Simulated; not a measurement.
**C₂H₅FSi: one molecule under many settings**

Aim: run C₂H₅FSi under a spread of inputs, and see what each costs and gives.

Method: the settings change from run to run; program: unnamed code, Gaussian basis.

### Step 1. The relaxed structure

The geometry comes from an earlier relaxation with PBE0-D4 in a triple-zeta def2 set; it is a stationary point, not always the lowest conformer.

SMILES `C=C(F)[SiH3]`, 9 atoms, charge 0, spin multiplicity 1.

Atoms are counted from 1 here; the program's logs count them from 0.

Bond lengths: C1–C2 1.323 Å, C1–H5 1.084 Å, C1–H6 1.082 Å, C2–F3 1.354 Å, C2–Si4 1.877 Å, Si4–H7 1.484 Å, Si4–H8 1.485 Å, Si4–H9 1.485 Å. Angles: C2–C1–H5 121.6°, C2–C1–H6 119.7°, H5–C1–H6 118.7°, C1–C2–F3 119.1°, C1–C2–Si4 126.7°, F3–C2–Si4 114.2°, C2–Si4–H7 107.6°, C2–Si4–H8 109.8°, C2–Si4–H9 109.8°, H7–Si4–H8 110.4°, H7–Si4–H9 110.4°, H8–Si4–H9 109.0°.

### Step 2. r2SCAN0/aug-cc-pVTZ

Contents of in.yaml:

```yaml
crystal:
  periodic: [false, false, false]
  atoms:
    - {symbol: C, position_ang: [0.423608, 1.216293, -0.907767]}
    - {symbol: C, position_ang: [0.640166, 0.237916, -0.043384]}
    - {symbol: F, position_ang: [1.893250, 0.046401, 0.432522]}
    - {symbol: Si, position_ang: [-0.631763, -0.966295, 0.630853]}
    - {symbol: H, position_ang: [1.224525, 1.866221, -1.242617]}
    - {symbol: H, position_ang: [-0.573414, 1.378467, -1.294519]}
    - {symbol: H, position_ang: [-1.939235, -0.626678, 0.017594]}
    - {symbol: H, position_ang: [-0.242310, -2.355664, 0.281707]}
    - {symbol: H, position_ang: [-0.706227, -0.842960, 2.108410]}
basis:
  gaussian: {orbitals: aug-cc-pVTZ}
hamiltonian: {xc: {name: r2SCAN0}}
```

Launch:

```sh
dft run in.yaml --threads 2 --pin off --events-out ev --progress --plain --max-ram 4352MiB
```

What it wrote:

```text
Functional definition: r2SCAN0
  name "r2SCAN0"
  cite "Bursch, Neugebauer, Ehlert & Grimme, J. Chem. Phys. 156, 134105 (2022) doi:10.1063/5.0086040"
  cite "Furness, Kaplan, Ning, Perdew & Sun, J. Phys. Chem. Lett. 11, 8208 (2020) doi:10.1021/acs.jpclett.0c02405"
  cite "Furness, Kaplan, Ning, Perdew & Sun, J. Phys. Chem. Lett. 11, 9248 (2020) doi:10.1021/acs.jpclett.0c03077"
  parent r2scan
  parameter a = 0.25
  parameter k0 = 0.174
  parameter k1 = 0.065
  parameter a1 = 4.9479
  exchange = (1 - a)*r2scan_x(k0 = k0, k1 = k1, a1 = a1) + a*exact_x
  correlation = r2scan_c
1279 factors; their error is unknown
mean field evaluation 1: about -12742.6931 eV, gradient 4.5e1 eV
mean field evaluation 2: about -12742.2293 eV, gradient 4.4e1 eV
mean field evaluation 4: about -12747.1880 eV, gradient 3.6e0 eV
mean field evaluation 8: about -12747.2158 eV, gradient 5.2e-2 eV
mean field evaluation 16: about -12747.2539 eV, gradient 2.2e-5 eV
mean field -12747.25390598 eV, -468.4529406456 hartree, gradient 2.2e-5 eV, S^2 0.000000; 0 other end points of the search recorded, 0 dependent functions left out
reference -12747.25392177 eV, -468.4529412259 hartree; 20, 20 occupied and 283, 283 virtual orbitals, 1279 factors
Total energy: -12747.25392177 eV, -468.4529412259 hartree
```

Wall time 8 s (2 threads of Arm Neoverse V2, shared host); peak memory 0.63 GiB.

### Step 3. RPBE/6-31G*

This run has finite nuclei, D3(BJ) with three-body dispersion, the search for lower states set to off.

in.yaml, as its differences from that of step 2:

```diff
@@ -13,3 +13,5 @@
 basis:
-  gaussian: {orbitals: aug-cc-pVTZ}
-hamiltonian: {xc: {name: r2SCAN0}}
+  gaussian: {orbitals: "6-31G*", nuclear_model: gaussian}
+hamiltonian: {xc: {name: RPBE}, dispersion: d3bjatm}
+scf: {lower_state_search: off}
+output: {forces: true}
```

Same command.

What it wrote (excerpt; [...] marks lines left out):

```text
Functional definition: RPBE
  name "RPBE"
  cite "Hammer, Hansen & Nørskov, Phys. Rev. B 59, 7413 (1999) doi:10.1103/PhysRevB.59.7413"
  cite "Perdew, Burke & Ernzerhof, Phys. Rev. Lett. 77, 3865 (1996) doi:10.1103/PhysRevLett.77.3865"
[...]
884 factors; their error is unknown
[...]
mean field -12747.32300015 eV, -468.4554798097 hartree, gradient 8.9e-6 eV, S^2 0.000000; 0 other end points of the search recorded, 0 dependent functions left out
[...]
reference -12747.32303007 eV, -468.4554809093 hartree; 20, 20 occupied and 54, 54 virtual orbitals, 884 factors
Total energy: -12748.25545737 eV, -468.4897469806 hartree
Atom 0 at     0.423608     1.216293    -0.907767 Å, force    -0.300503     0.632328    -0.599345 eV/Å
Atom 1 at     0.640166     0.237916    -0.043384 Å, force    -0.304521    -0.601199     0.420236 eV/Å
Atom 2 at     1.893250     0.046401     0.432522 Å, force     0.827380    -0.225410     0.396221 eV/Å
Atom 3 at    -0.631763    -0.966295     0.630853 Å, force     0.069897     0.104102    -0.068448 eV/Å
Atom 4 at     1.224525     1.866221    -1.242617 Å, force     0.253864     0.229560    -0.125622 eV/Å
Atom 5 at    -0.573414     1.378467    -1.294519 Å, force    -0.320583     0.092974    -0.158213 eV/Å
Atom 6 at    -1.939235    -0.626678     0.017594 Å, force    -0.253291     0.033679    -0.092129 eV/Å
Atom 7 at    -0.242310    -2.355664     0.281707 Å, force     0.052824    -0.260065    -0.039832 eV/Å
Atom 8 at    -0.706227    -0.842960     2.108410 Å, force    -0.025067    -0.005971     0.267133 eV/Å
Dipole moment:    -0.171745     0.064880    -0.097186 e Å
Checks for a lower state left out: stability, starts, cluster_reference, orbital_swaps, neighbouring_geometries, increment
```

Run time: 0.65 s. Hardware: 2 threads of Arm Neoverse V2, shared host.

Largest force 0.945 eV/Å, dipole 1.00 D.

### Step 4. wB97X-V/pcseg-2

Options: finite nuclei, high accuracy.

in.yaml, as its differences from that of step 3:

```diff
@@ -13,5 +13,4 @@
 basis:
-  gaussian: {orbitals: "6-31G*", nuclear_model: gaussian}
-hamiltonian: {xc: {name: RPBE}, dispersion: d3bjatm}
-scf: {lower_state_search: off}
-output: {forces: true}
+  gaussian: {orbitals: pcseg-2, nuclear_model: gaussian}
+hamiltonian: {xc: {name: wB97X-V}}
+accuracy: high
```

The command is unchanged.

What it wrote (excerpt; [...] marks lines left out):

```text
Functional definition: wB97X-V
  name "wB97X-V"
  cite "Mardirossian & Head-Gordon, Phys. Chem. Chem. Phys. 16, 9904 (2014) doi:10.1039/C3CP54374A"
  cite "Becke, J. Chem. Phys. 107, 8554 (1997) doi:10.1063/1.475007"
  cite "Vydrov & Van Voorhis, J. Chem. Phys. 133, 244103 (2010) doi:10.1063/1.3521275"
[...]
      + integral(e_c_pw_opposite_spin*poly(b97_u_opposite, cos0, cos1)) + vv10(b, c)
3540 factors; integrals over basis functions are off by at most 2.0e-8 eV
436 factors; integrals over basis functions are off by at most 2.0e-9 eV
[...]
mean field -12748.49350565 eV, -468.4984950933 hartree, gradient 7.4e-8 eV, S^2 0.000000; 0 other end points of the search recorded, 0 dependent functions left out
reference -12748.49350543 eV, -468.4984950854 hartree; 20, 20 occupied and 174, 174 virtual orbitals, 3540 factors
Total energy: -12748.49350543 eV, -468.4984950854 hartree
```

Run time: 39 s. Hardware: 2 threads of Arm Neoverse V2, shared host; peak memory 1.3 GiB.

### Step 5. revPBE0/6-31G

Options: charge +1, multiplicity 2.

in.yaml, as its differences from that of step 4:

```diff
@@ -13,4 +13,6 @@
 basis:
-  gaussian: {orbitals: pcseg-2, nuclear_model: gaussian}
-hamiltonian: {xc: {name: wB97X-V}}
-accuracy: high
+  gaussian: {orbitals: 6-31G}
+total_charge: 1
+magnetization: {spin_polarized: true, initial_magnetization: 1}
+hamiltonian: {xc: {name: revPBE0}}
+output: {forces: true}
```

Launched as before.

What it wrote (excerpt; [...] marks lines left out):

```text
Functional definition: revPBE0
  name "revPBE0"
  cite "Zhang & Yang, Phys. Rev. Lett. 80, 890 (1998) doi:10.1103/PhysRevLett.80.890"
  cite "Adamo & Barone, J. Chem. Phys. 110, 6158 (1999) doi:10.1063/1.478522"
  cite "Perdew, Burke & Ernzerhof, Phys. Rev. Lett. 77, 3865 (1996) doi:10.1103/PhysRevLett.77.3865"
[...]
629 factors; integrals over basis functions are off by at most 2.2e-4 eV
[...]
mean field -12732.65701994 eV, -467.9165149780 hartree, gradient 5.3e-5 eV, S^2 0.753201; 0 other end points of the search recorded, 0 dependent functions left out
[...]
reference -12732.65704807 eV, -467.9165160115 hartree; 20, 19 occupied and 30, 31 virtual orbitals, 629 factors
Total energy: -12732.65704807 eV, -467.9165160115 hartree
Atom 0 at     0.423608     1.216293    -0.907767 Å, force    -0.246868     3.552338    -3.001825 eV/Å
Atom 1 at     0.640166     0.237916    -0.043384 Å, force     1.126252    -3.463096     3.151071 eV/Å
Atom 2 at     1.893250     0.046401     0.432522 Å, force     0.029647     0.392714    -0.317463 eV/Å
Atom 3 at    -0.631763    -0.966295     0.630853 Å, force    -1.398651    -0.934095     0.417428 eV/Å
Atom 4 at     1.224525     1.866221    -1.242617 Å, force     0.062305     0.180490    -0.133565 eV/Å
Atom 5 at    -0.573414     1.378467    -1.294519 Å, force    -0.100173     0.122725    -0.126953 eV/Å
Atom 6 at    -1.939235    -0.626678     0.017594 Å, force    -0.040956     0.195333    -0.171926 eV/Å
Atom 7 at    -0.242310    -2.355664     0.281707 Å, force     0.339961    -0.205000    -0.127927 eV/Å
Atom 8 at    -0.706227    -0.842960     2.108410 Å, force     0.228482     0.158590     0.311161 eV/Å
Dipole moment:    -0.265916     0.461378    -0.449025 e Å
```

It took 1.6 s on 2 threads of Arm Neoverse V2, shared host.

Largest force 4.816 eV/Å, ⟨S²⟩ 0.753.

### Step 6. BLYP/cc-pVTZ

Options: atoms shaken by 0.08 Å, D4 dispersion, high accuracy, the search for lower states set to off.

Contents of in.yaml:

```yaml
crystal:
  periodic: [false, false, false]
  atoms:
    - {symbol: C, position_ang: [0.391903, 1.235343, -0.913182]}
    - {symbol: C, position_ang: [0.655647, 0.171570, -0.195654]}
    - {symbol: F, position_ang: [1.962325, 0.115796, 0.243704]}
    - {symbol: Si, position_ang: [-0.618896, -0.886693, 0.548309]}
    - {symbol: H, position_ang: [1.124225, 1.934090, -1.318278]}
    - {symbol: H, position_ang: [-0.522364, 1.397496, -1.186123]}
    - {symbol: H, position_ang: [-1.962937, -0.631834, 0.008679]}
    - {symbol: H, position_ang: [-0.342555, -2.371976, 0.192725]}
    - {symbol: H, position_ang: [-0.751762, -0.894811, 2.073947]}
basis:
  gaussian: {orbitals: cc-pVTZ}
hamiltonian: {xc: {name: BLYP}, dispersion: d4}
accuracy: high
scf: {lower_state_search: off}
output: {forces: true}
```

Launched as before.

What it wrote (excerpt; [...] marks lines left out):

```text
Functional definition: BLYP
  name "BLYP"
  cite "Becke, Phys. Rev. A 38, 3098 (1988) doi:10.1103/PhysRevA.38.3098"
  cite "Lee, Yang & Parr, Phys. Rev. B 37, 785 (1988) doi:10.1103/PhysRevB.37.785"
[...]
3434 factors; integrals over basis functions are off by at most 6.6e-9 eV
[...]
mean field -12749.12175726 eV, -468.5215829141 hartree, gradient 3.6e-8 eV, S^2 0.000000; 0 other end points of the search recorded, 0 dependent functions left out
[...]
reference -12749.12181433 eV, -468.5215850116 hartree; 20, 20 occupied and 174, 174 virtual orbitals, 3434 factors
Total energy: -12749.47216323 eV, -468.5344600962 hartree
Atom 0 at     0.391903     1.235343    -0.913182 Å, force     4.023286     0.255654    -0.072556 eV/Å
Atom 1 at     0.655647     0.171570    -0.195654 Å, force     1.471152     1.214228     0.731727 eV/Å
Atom 2 at     1.962325     0.115796     0.243704 Å, force     0.324821    -0.980278     0.247724 eV/Å
Atom 3 at    -0.618896    -0.886693     0.548309 Å, force    -0.762772    -2.803031     1.141606 eV/Å
Atom 4 at     1.124225     1.934090    -1.318278 Å, force     0.243746    -0.151208     0.347383 eV/Å
Atom 5 at    -0.522364     1.397496    -1.186123 Å, force    -5.413616     0.949428    -1.709733 eV/Å
Atom 6 at    -1.962937    -0.631834     0.008679 Å, force    -0.166604     0.409904    -0.265382 eV/Å
Atom 7 at    -0.342555    -2.371976     0.192725 Å, force    -0.024994     0.801780     0.179494 eV/Å
Atom 8 at    -0.751762    -0.894811     2.073947 Å, force     0.304980     0.303522    -0.600264 eV/Å
Dipole moment:    -0.208501     0.193527    -0.133201 e Å
Checks for a lower state left out: stability, starts, cluster_reference, orbital_swaps, neighbouring_geometries, increment
```

Wall time 11 s (2 threads of Arm Neoverse V2, shared host); peak memory 0.71 GiB.

Largest force 5.756 eV/Å, dipole 1.51 D.

(Part 1 of 2 ends here.)
